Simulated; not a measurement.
**ZnGe (singlet): PBE, BLYP, r2SCAN, B97M-V, PBE0, B3LYP, wB97M-V, B2PLYP over vertical spin and charge gaps, def2-QZVPP**

How well do these functionals follow the top wave-function level for ZnGe (singlet) over vertical spin and charge gaps?

The runs use an electronic-structure code, Gaussian basis; def2-QZVPP, all electrons in the functionals, frozen cores in the correlation of double hybrids and RPA.

Plan: PBE, BLYP, r2SCAN, B97M-V, PBE0, B3LYP, wB97M-V, B2PLYP, at charge 0, singlet; charge 0, triplet; charge 1, doublet.

6 further runs of the same task are left out: 6 set aside as unsound or not needed.

## Step 1: What is computed

The geometry is a PBE0/def2-TZVP stationary point (not a proven minimum). No spin-orbit coupling is included. The filled d shell of Ge may be among the frozen orbitals whatever the setting's name suggests; the logs give the count.

2 atoms, charge 0, spin multiplicity 1.

Atoms are counted from 1 here; the program's logs count them from 0.

No contacts short enough for the rule that draws bonds.

Coordinates:

```mol
GeZn
  3D, bonds by distance, orders not assigned

  2  0  0  0  0  0  0  0  0  0999 V2000
    0.0000    0.0000    0.0000 Zn  0  0
    0.0000    0.0000    2.4246 Ge  0  0
M  END
```

No dispersion term is added; B97M-V, wB97M-V hold VV10 nonlocal correlation. B3LYP takes the VWN-RPA correlation.

The geometry shown and the zero of energy belong to the point charge 0, singlet. The yardstick, RCCSD(T), and other wave-function levels (R restricted, U unrestricted, valence and pair active spaces) come from earlier runs.

## Step 2: PBE, charge 0, singlet

File in.yaml:

```yaml
crystal:
  periodic: [false, false, false]
  atoms:
    - {symbol: Zn, position_ang: [0.000000, 0.000000, 0.000000]}
    - {symbol: Ge, position_ang: [0.000000, 0.000000, 2.424600]}
basis:
  gaussian: {orbitals: "def2-QZVPP.json"}
magnetization: {spin_polarized: true, initial_magnetization: 0}
hamiltonian: {xc: {name: PBE}}
output: {orbitals: {seedname: orbitals}}
```

The run is started by

```console
$ dft run in.yaml --threads 2 --pin off --events-out ev --progress --plain --max-ram 24576MiB --backend cuda --devices 0, --max-vram 18GiB
```

The program printed:

```text
Functional definition: PBE
  name "PBE"
  cite "Perdew, Burke & Ernzerhof, Phys. Rev. Lett. 77, 3865 (1996) doi:10.1103/PhysRevLett.77.3865"
  parent pbe
  parameter kappa = 0.804
  parameter beta = 0.06672455060314922
  exchange = pbe_x(kappa = kappa, mu = beta*pi^2/3)
  correlation = pbe_c(beta = beta)
1061 factors; their error is unknown
mean field evaluation 1: about -104917.7672 eV, gradient 4.0e1 eV
mean field evaluation 2: about -104884.3753 eV, gradient 1.0e2 eV
mean field evaluation 4: about -104920.8487 eV, gradient 1.4e1 eV
mean field evaluation 8: about -104922.2539 eV, gradient 4.0e0 eV
mean field evaluation 16: about -104922.7946 eV, gradient 2.4e0 eV
mean field evaluation 32: about -104922.2339 eV, gradient 4.9e0 eV
mean field evaluation 64: about -104923.0417 eV, gradient 6.1e-4 eV
mean field evaluation 96: about -104904.1015 eV, gradient 3.0e1 eV
mean field evaluation 128: about -104922.2797 eV, gradient 2.4e-2 eV
mean field evaluation 160: about -104921.8105 eV, gradient 7.3e0 eV
mean field evaluation 192: about -104922.3601 eV, gradient 8.6e-1 eV
mean field evaluation 224: about -104922.3214 eV, gradient 1.3e-1 eV
mean field -104923.04173771 eV, -3855.8506644690 hartree, gradient 5.0e-6 eV, S^2 1.005707; 15 other end points of the search recorded, 0 dependent functions left out
reference -104923.04177289 eV, -3855.8506657618 hartree; 31, 31 occupied and 158, 158 virtual orbitals, 1061 factors
Total energy: -104923.04177289 eV, -3855.8506657618 hartree
```

Wall time 28 s (1 × H100 (card shared with other runs) with 2 threads of AMD EPYC 7R13, shared host); peak host memory 0.83 GiB.

From the report: ⟨S²⟩ of the determinant 1.006 (pure singlet: 0.00). The determinant is far from a pure spin state, so its energy mixes those of several spin states (harmless only where they are near-degenerate, as at dissociation).

## Step 3: PBE, charge 0, triplet

in.yaml, as its differences from that of step 2:

```diff
@@ -7,3 +7,3 @@
   gaussian: {orbitals: "def2-QZVPP.json"}
-magnetization: {spin_polarized: true, initial_magnetization: 0}
+magnetization: {spin_polarized: true, initial_magnetization: 2}
 hamiltonian: {xc: {name: PBE}}
```

The command is unchanged.

The program printed:

```text
Functional definition: PBE
  name "PBE"
  cite "Perdew, Burke & Ernzerhof, Phys. Rev. Lett. 77, 3865 (1996) doi:10.1103/PhysRevLett.77.3865"
  parent pbe
  parameter kappa = 0.804
  parameter beta = 0.06672455060314922
  exchange = pbe_x(kappa = kappa, mu = beta*pi^2/3)
  correlation = pbe_c(beta = beta)
1061 factors; their error is unknown
mean field evaluation 1: about -104918.9432 eV, gradient 3.9e1 eV
mean field evaluation 2: about -104886.9127 eV, gradient 9.8e1 eV
mean field evaluation 4: about -104922.4896 eV, gradient 1.1e1 eV
mean field evaluation 8: about -104923.2827 eV, gradient 1.2e-1 eV
mean field evaluation 16: about -104923.2828 eV, gradient 2.4e-5 eV
mean field -104923.28282018 eV, -3855.8595240861 hartree, gradient 2.4e-5 eV, S^2 2.011905; 3 other end points of the search recorded, 0 dependent functions left out
reference -104923.28285750 eV, -3855.8595254575 hartree; 32, 30 occupied and 157, 159 virtual orbitals, 1061 factors
Total energy: -104923.28285750 eV, -3855.8595254575 hartree
```

Wall time 2.9 s (1 × H100 (card shared with other runs) with 2 threads of AMD EPYC 7R13, shared host); peak host memory 0.81 GiB.

From the report: ⟨S²⟩ of the determinant 2.012 (pure triplet: 2.00).

From charge 0, singlet: -5.6 kcal/mol.

## Step 4: PBE, charge 1, doublet

in.yaml, as its differences from that of step 3:

```diff
@@ -7,3 +7,4 @@
   gaussian: {orbitals: "def2-QZVPP.json"}
-magnetization: {spin_polarized: true, initial_magnetization: 2}
+total_charge: 1
+magnetization: {spin_polarized: true, initial_magnetization: 1}
 hamiltonian: {xc: {name: PBE}}
```

The command is unchanged.

The program printed:

```text
Functional definition: PBE
  name "PBE"
  cite "Perdew, Burke & Ernzerhof, Phys. Rev. Lett. 77, 3865 (1996) doi:10.1103/PhysRevLett.77.3865"
  parent pbe
  parameter kappa = 0.804
  parameter beta = 0.06672455060314922
  exchange = pbe_x(kappa = kappa, mu = beta*pi^2/3)
  correlation = pbe_c(beta = beta)
1061 factors; their error is unknown
mean field evaluation 1: about -104910.9517 eV, gradient 3.6e1 eV
mean field evaluation 2: about -104887.5122 eV, gradient 8.8e1 eV
mean field evaluation 4: about -104916.0406 eV, gradient 3.7e0 eV
mean field evaluation 8: about -104916.0514 eV, gradient 1.4e-1 eV
mean field evaluation 16: about -104916.0514 eV, gradient 3.1e-5 eV
mean field evaluation 32: about -104915.9544 eV, gradient 4.0e0 eV
mean field evaluation 64: about -104914.9900 eV, gradient 2.7e0 eV
mean field -104916.05142832 eV, -3855.5937753368 hartree, gradient 3.1e-5 eV, S^2 0.754782; 7 other end points of the search recorded, 0 dependent functions left out
reference -104916.05146831 eV, -3855.5937768065 hartree; 31, 30 occupied and 158, 159 virtual orbitals, 1061 factors
Total energy: -104916.05146831 eV, -3855.5937768065 hartree
```

Wall time 11 s (1 × H100 (card shared with other runs) with 2 threads of AMD EPYC 7R13, shared host); peak host memory 0.81 GiB.

From the report: ⟨S²⟩ of the determinant 0.755 (pure doublet: 0.75).

From charge 0, singlet: +161.2 kcal/mol.

## Step 5: BLYP, charge 0, singlet

File in.yaml:

```yaml
crystal:
  periodic: [false, false, false]
  atoms:
    - {symbol: Zn, position_ang: [0.000000, 0.000000, 0.000000]}
    - {symbol: Ge, position_ang: [0.000000, 0.000000, 2.424600]}
basis:
  gaussian: {orbitals: "def2-QZVPP.json"}
magnetization: {spin_polarized: true, initial_magnetization: 0}
hamiltonian: {xc: {name: BLYP}}
```

The command is unchanged.

The program printed, shortened:

```text
Functional definition: BLYP
  name "BLYP"
  cite "Becke, Phys. Rev. A 38, 3098 (1988) doi:10.1103/PhysRevA.38.3098"
  cite "Lee, Yang & Parr, Phys. Rev. B 37, 785 (1988) doi:10.1103/PhysRevB.37.785"
[...]
1061 factors; their error is unknown
[...]
mean field -104943.13848844 eV, -3856.5892064361 hartree, gradient 2.2e-5 eV, S^2 1.003761; 13 other end points of the search recorded, 0 dependent functions left out
reference -104943.13872894 eV, -3856.5892152742 hartree; 31, 31 occupied and 158, 158 virtual orbitals, 1061 factors
Total energy: -104943.13872894 eV, -3856.5892152742 hartree
```

Run time: 26 s. Hardware: 1 × H100 (card shared with other runs) with 2 threads of AMD EPYC 7R13, shared host; peak host memory 0.83 GiB.

From the report: ⟨S²⟩ of the determinant 1.004 (pure singlet: 0.00). The determinant is far from a pure spin state, so its energy mixes those of several spin states (harmless only where they are near-degenerate, as at dissociation).

## Step 6: BLYP, charge 0, triplet

in.yaml, as its differences from that of step 5:

```diff
@@ -7,3 +7,3 @@
   gaussian: {orbitals: "def2-QZVPP.json"}
-magnetization: {spin_polarized: true, initial_magnetization: 0}
+magnetization: {spin_polarized: true, initial_magnetization: 2}
 hamiltonian: {xc: {name: BLYP}}
```

Same command.

The program printed:

```text
Functional definition: BLYP
  name "BLYP"
  cite "Becke, Phys. Rev. A 38, 3098 (1988) doi:10.1103/PhysRevA.38.3098"
  cite "Lee, Yang & Parr, Phys. Rev. B 37, 785 (1988) doi:10.1103/PhysRevB.37.785"
  parameter beta = 0.0042
  parameter a = 0.04918
  parameter b = 0.132
  parameter c = 0.2533
  parameter d = 0.349
  exchange = b88_x(beta = beta)
  correlation = lyp_c(a = a, b = b, c = c, d = d)
1061 factors; their error is unknown
mean field evaluation 1: about -104938.8136 eV, gradient 4.0e1 eV
mean field evaluation 2: about -104905.0121 eV, gradient 1.0e2 eV
mean field evaluation 4: about -104942.3581 eV, gradient 1.2e1 eV
mean field evaluation 8: about -104943.3007 eV, gradient 1.2e-1 eV
mean field evaluation 16: about -104943.3008 eV, gradient 2.5e-5 eV
mean field evaluation 32: about -104942.7760 eV, gradient 5.0e0 eV
mean field -104943.30076708 eV, -3856.5951700660 hartree, gradient 2.5e-5 eV, S^2 2.005411; 4 other end points of the search recorded, 0 dependent functions left out
reference -104943.30100973 eV, -3856.5951789831 hartree; 32, 30 occupied and 157, 159 virtual orbitals, 1061 factors
Total energy: -104943.30100973 eV, -3856.5951789831 hartree
```

Run time: 3 s. Hardware: 1 × H100 (card shared with other runs) with 2 threads of AMD EPYC 7R13, shared host; peak host memory 0.82 GiB.

From the report: ⟨S²⟩ of the determinant 2.005 (pure triplet: 2.00).

From charge 0, singlet: -3.7 kcal/mol.

## Step 7: BLYP, charge 1, doublet

in.yaml, as its differences from that of step 6:

```diff
@@ -7,3 +7,4 @@
   gaussian: {orbitals: "def2-QZVPP.json"}
-magnetization: {spin_polarized: true, initial_magnetization: 2}
+total_charge: 1
+magnetization: {spin_polarized: true, initial_magnetization: 1}
 hamiltonian: {xc: {name: BLYP}}
```

Same command.

The program printed, shortened:

```text
Functional definition: BLYP
  name "BLYP"
  cite "Becke, Phys. Rev. A 38, 3098 (1988) doi:10.1103/PhysRevA.38.3098"
  cite "Lee, Yang & Parr, Phys. Rev. B 37, 785 (1988) doi:10.1103/PhysRevB.37.785"
[...]
1061 factors; their error is unknown
[...]
mean field -104936.25960887 eV, -3856.3364122746 hartree, gradient 2.9e-5 eV, S^2 0.752792; 10 other end points of the search recorded, 0 dependent functions left out
reference -104936.25987427 eV, -3856.3364220277 hartree; 31, 30 occupied and 158, 159 virtual orbitals, 1061 factors
Total energy: -104936.25987427 eV, -3856.3364220277 hartree
```

Run time: 13 s. Hardware: 1 × H100 (card shared with other runs) with 2 threads of AMD EPYC 7R13, shared host; peak host memory 0.81 GiB.

From the report: ⟨S²⟩ of the determinant 0.753 (pure doublet: 0.75).

From charge 0, singlet: +158.6 kcal/mol.

## Step 8: r2SCAN, charge 0, singlet

File in.yaml:

```yaml
crystal:
  periodic: [false, false, false]
  atoms:
    - {symbol: Zn, position_ang: [0.000000, 0.000000, 0.000000]}
    - {symbol: Ge, position_ang: [0.000000, 0.000000, 2.424600]}
basis:
  gaussian: {orbitals: "def2-QZVPP.json"}
magnetization: {spin_polarized: true, initial_magnetization: 0}
hamiltonian: {xc: {name: r2SCAN}}
```

Launched as before.

The program printed, shortened:

```text
Functional definition: r2SCAN
  name "r2SCAN"
  cite "Furness, Kaplan, Ning, Perdew & Sun, J. Phys. Chem. Lett. 11, 8208 (2020) doi:10.1021/acs.jpclett.0c02405"
  cite "Furness, Kaplan, Ning, Perdew & Sun, J. Phys. Chem. Lett. 11, 9248 (2020) doi:10.1021/acs.jpclett.0c03077"
  parent r2scan
[...]
1061 factors; their error is unknown
[...]
mean field -104937.87792243 eV, -3856.3958842009 hartree, gradient 2.0e-5 eV, S^2 1.014134; 15 other end points of the search recorded, 0 dependent functions left out
reference -104937.87794195 eV, -3856.3958849182 hartree; 31, 31 occupied and 158, 158 virtual orbitals, 1061 factors
Total energy: -104937.87794195 eV, -3856.3958849182 hartree
```

Run time: 31 s. Hardware: 1 × H100 (card shared with other runs) with 2 threads of AMD EPYC 7R13, shared host; peak host memory 0.91 GiB.

From the report: ⟨S²⟩ of the determinant 1.014 (pure singlet: 0.00). The determinant is far from a pure spin state, so its energy mixes those of several spin states (harmless only where they are near-degenerate, as at dissociation).

## Step 9: r2SCAN, charge 0, triplet

in.yaml, as its differences from that of step 8:

```diff
@@ -7,3 +7,3 @@
   gaussian: {orbitals: "def2-QZVPP.json"}
-magnetization: {spin_polarized: true, initial_magnetization: 0}
+magnetization: {spin_polarized: true, initial_magnetization: 2}
 hamiltonian: {xc: {name: r2SCAN}}
```

Same command.

The program printed, shortened:

```text
Functional definition: r2SCAN
  name "r2SCAN"
  cite "Furness, Kaplan, Ning, Perdew & Sun, J. Phys. Chem. Lett. 11, 8208 (2020) doi:10.1021/acs.jpclett.0c02405"
  cite "Furness, Kaplan, Ning, Perdew & Sun, J. Phys. Chem. Lett. 11, 9248 (2020) doi:10.1021/acs.jpclett.0c03077"
  parent r2scan
[...]
1061 factors; their error is unknown
[...]
mean field -104938.06180690 eV, -3856.4026418305 hartree, gradient 3.0e-5 eV, S^2 2.019130; 6 other end points of the search recorded, 0 dependent functions left out
reference -104938.06182612 eV, -3856.4026425370 hartree; 32, 30 occupied and 157, 159 virtual orbitals, 1061 factors
Total energy: -104938.06182612 eV, -3856.4026425370 hartree
```

Run time: 4.2 s. Hardware: 1 × H100 (card shared with other runs) with 2 threads of AMD EPYC 7R13, shared host; peak host memory 0.86 GiB.

From the report: ⟨S²⟩ of the determinant 2.019 (pure triplet: 2.00).

From charge 0, singlet: -4.2 kcal/mol.

## Step 10: r2SCAN, charge 1, doublet

in.yaml, as its differences from that of step 9:

```diff
@@ -7,3 +7,4 @@
   gaussian: {orbitals: "def2-QZVPP.json"}
-magnetization: {spin_polarized: true, initial_magnetization: 2}
+total_charge: 1
+magnetization: {spin_polarized: true, initial_magnetization: 1}
 hamiltonian: {xc: {name: r2SCAN}}
```

The command is unchanged.

The program printed, shortened:

```text
Functional definition: r2SCAN
  name "r2SCAN"
  cite "Furness, Kaplan, Ning, Perdew & Sun, J. Phys. Chem. Lett. 11, 8208 (2020) doi:10.1021/acs.jpclett.0c02405"
  cite "Furness, Kaplan, Ning, Perdew & Sun, J. Phys. Chem. Lett. 11, 9248 (2020) doi:10.1021/acs.jpclett.0c03077"
  parent r2scan
[...]
1061 factors; their error is unknown
[...]
mean field -104930.69562726 eV, -3856.1319397216 hartree, gradient 3.7e-5 eV, S^2 0.757217; 7 other end points of the search recorded, 0 dependent functions left out
reference -104930.69564342 eV, -3856.1319403157 hartree; 31, 30 occupied and 158, 159 virtual orbitals, 1061 factors
Total energy: -104930.69564342 eV, -3856.1319403157 hartree
```

It took 11 s on 1 × H100 (card shared with other runs) with 2 threads of AMD EPYC 7R13, shared host; peak host memory 0.85 GiB.

From the report: ⟨S²⟩ of the determinant 0.757 (pure doublet: 0.75).

From charge 0, singlet: +165.6 kcal/mol.

## Step 11: B97M-V, charge 0, singlet

File in.yaml:

```yaml
crystal:
  periodic: [false, false, false]
  atoms:
    - {symbol: Zn, position_ang: [0.000000, 0.000000, 0.000000]}
    - {symbol: Ge, position_ang: [0.000000, 0.000000, 2.424600]}
basis:
  gaussian: {orbitals: "def2-QZVPP.json"}
magnetization: {spin_polarized: true, initial_magnetization: 0}
hamiltonian: {xc: {name: B97M-V}}
```

Launched as before.

The program printed, shortened:

```text
Functional definition: B97M-V
  name "B97M-V"
  cite "Mardirossian & Head-Gordon, J. Chem. Phys. 142, 074111 (2015) doi:10.1063/1.4907719"
  cite "Becke, J. Chem. Phys. 107, 8554 (1997) doi:10.1063/1.475007"
  cite "Vydrov & Van Voorhis, J. Chem. Phys. 133, 244103 (2010) doi:10.1063/1.3521275"
  # Of w^i u^j: cxij and so on, Table III.
[...]
  gx(w, u) = cx00 + cx01*u + cx02*u^2 + (cx10 + cx11*u)*w
  gss(w, u) = css00 + css02*u^2 + css10*w + (css32*w^3 + css42*w^4)*u^2
  gos(w, u) = cos00 + cos01*u + cos03*u^3 + cos10*w + cos32*w^3*u^2
[...]
      + integral(e_c_pw_mod_opposite_spin*gos(b97_w_opposite, b97_u_opposite)) + vv10(b, c)
1061 factors; their error is unknown
[...]
mean field -104918.00514934 eV, -3855.6655732600 hartree, gradient 8.7e-6 eV, S^2 1.006973; 12 other end points of the search recorded, 0 dependent functions left out
reference -104918.00520050 eV, -3855.6655751403 hartree; 31, 31 occupied and 158, 158 virtual orbitals, 1061 factors
Total energy: -104918.00520050 eV, -3855.6655751403 hartree
```

Wall time 38 s (1 × H100 (card shared with other runs) with 2 threads of AMD EPYC 7R13, shared host); peak host memory 0.95 GiB.

From the report: ⟨S²⟩ of the determinant 1.007 (pure singlet: 0.00). The determinant is far from a pure spin state, so its energy mixes those of several spin states (harmless only where they are near-degenerate, as at dissociation).

## Step 12: B97M-V, charge 0, triplet

in.yaml, as its differences from that of step 11:

```diff
@@ -7,3 +7,3 @@
   gaussian: {orbitals: "def2-QZVPP.json"}
-magnetization: {spin_polarized: true, initial_magnetization: 0}
+magnetization: {spin_polarized: true, initial_magnetization: 2}
 hamiltonian: {xc: {name: B97M-V}}
```

The command is unchanged.

The program printed, shortened:

```text
Functional definition: B97M-V
  name "B97M-V"
  cite "Mardirossian & Head-Gordon, J. Chem. Phys. 142, 074111 (2015) doi:10.1063/1.4907719"
  cite "Becke, J. Chem. Phys. 107, 8554 (1997) doi:10.1063/1.475007"
  cite "Vydrov & Van Voorhis, J. Chem. Phys. 133, 244103 (2010) doi:10.1063/1.3521275"
  # Of w^i u^j: cxij and so on, Table III.
[...]
  gx(w, u) = cx00 + cx01*u + cx02*u^2 + (cx10 + cx11*u)*w
  gss(w, u) = css00 + css02*u^2 + css10*w + (css32*w^3 + css42*w^4)*u^2
  gos(w, u) = cos00 + cos01*u + cos03*u^3 + cos10*w + cos32*w^3*u^2
[...]
      + integral(e_c_pw_mod_opposite_spin*gos(b97_w_opposite, b97_u_opposite)) + vv10(b, c)
1061 factors; their error is unknown
[...]
mean field -104918.24536717 eV, -3855.6744011024 hartree, gradient 2.2e-5 eV, S^2 2.015748; 4 other end points of the search recorded, 0 dependent functions left out
reference -104918.24542062 eV, -3855.6744030670 hartree; 32, 30 occupied and 157, 159 virtual orbitals, 1061 factors
Total energy: -104918.24542062 eV, -3855.6744030670 hartree
```

Wall time 9 s (1 × H100 (card shared with other runs) with 2 threads of AMD EPYC 7R13, shared host); peak host memory 0.93 GiB.

From the report: ⟨S²⟩ of the determinant 2.016 (pure triplet: 2.00).

From charge 0, singlet: -5.5 kcal/mol.

## Step 13: B97M-V, charge 1, doublet

in.yaml, as its differences from that of step 12:

```diff
@@ -7,3 +7,4 @@
   gaussian: {orbitals: "def2-QZVPP.json"}
-magnetization: {spin_polarized: true, initial_magnetization: 2}
+total_charge: 1
+magnetization: {spin_polarized: true, initial_magnetization: 1}
 hamiltonian: {xc: {name: B97M-V}}
```

Same command.

The program printed, shortened:

```text
Functional definition: B97M-V
  name "B97M-V"
  cite "Mardirossian & Head-Gordon, J. Chem. Phys. 142, 074111 (2015) doi:10.1063/1.4907719"
  cite "Becke, J. Chem. Phys. 107, 8554 (1997) doi:10.1063/1.475007"
  cite "Vydrov & Van Voorhis, J. Chem. Phys. 133, 244103 (2010) doi:10.1063/1.3521275"
  # Of w^i u^j: cxij and so on, Table III.
[...]
  gx(w, u) = cx00 + cx01*u + cx02*u^2 + (cx10 + cx11*u)*w
  gss(w, u) = css00 + css02*u^2 + css10*w + (css32*w^3 + css42*w^4)*u^2
  gos(w, u) = cos00 + cos01*u + cos03*u^3 + cos10*w + cos32*w^3*u^2
[...]
      + integral(e_c_pw_mod_opposite_spin*gos(b97_w_opposite, b97_u_opposite)) + vv10(b, c)
1061 factors; their error is unknown
[...]
mean field -104911.09368348 eV, -3855.4115815746 hartree, gradient 2.2e-5 eV, S^2 0.756194; 4 other end points of the search recorded, 0 dependent functions left out
reference -104911.09374085 eV, -3855.4115836827 hartree; 31, 30 occupied and 158, 159 virtual orbitals, 1061 factors
Total energy: -104911.09374085 eV, -3855.4115836827 hartree
```

It took 14 s on 1 × H100 (card shared with other runs) with 2 threads of AMD EPYC 7R13, shared host; peak host memory 0.91 GiB.

From the report: ⟨S²⟩ of the determinant 0.756 (pure doublet: 0.75).

From charge 0, singlet: +159.4 kcal/mol.

## Step 14: PBE0, charge 0, singlet

File in.yaml:

```yaml
crystal:
  periodic: [false, false, false]
  atoms:
    - {symbol: Zn, position_ang: [0.000000, 0.000000, 0.000000]}
    - {symbol: Ge, position_ang: [0.000000, 0.000000, 2.424600]}
basis:
  gaussian: {orbitals: "def2-QZVPP.json"}
magnetization: {spin_polarized: true, initial_magnetization: 0}
hamiltonian: {xc: {name: PBE0}}
output: {orbitals: {seedname: orbitals}}
```

Launched as before.

The program printed, shortened:

```text
Functional definition: PBE0
  name "PBE0"
  cite "Adamo & Barone, J. Chem. Phys. 110, 6158 (1999) doi:10.1063/1.478522"
  cite "Perdew, Burke & Ernzerhof, Phys. Rev. Lett. 77, 3865 (1996) doi:10.1103/PhysRevLett.77.3865"
  parent pbe
[...]
1210 factors; their error is unknown
[...]
mean field -104924.64584448 eV, -3855.9096143054 hartree, gradient 1.8e-5 eV, S^2 1.008767; 9 other end points of the search recorded, 0 dependent functions left out
reference -104924.64587094 eV, -3855.9096152776 hartree; 31, 31 occupied and 158, 158 virtual orbitals, 1210 factors
Total energy: -104924.64587094 eV, -3855.9096152776 hartree
```

Run time: 8 s. Hardware: 1 × H100 (card shared with other runs) with 2 threads of AMD EPYC 7R13, shared host; peak host memory 0.88 GiB.

From the report: ⟨S²⟩ of the determinant 1.009 (pure singlet: 0.00). The determinant is far from a pure spin state, so its energy mixes those of several spin states (harmless only where they are near-degenerate, as at dissociation).

[end of part 1 of 2]
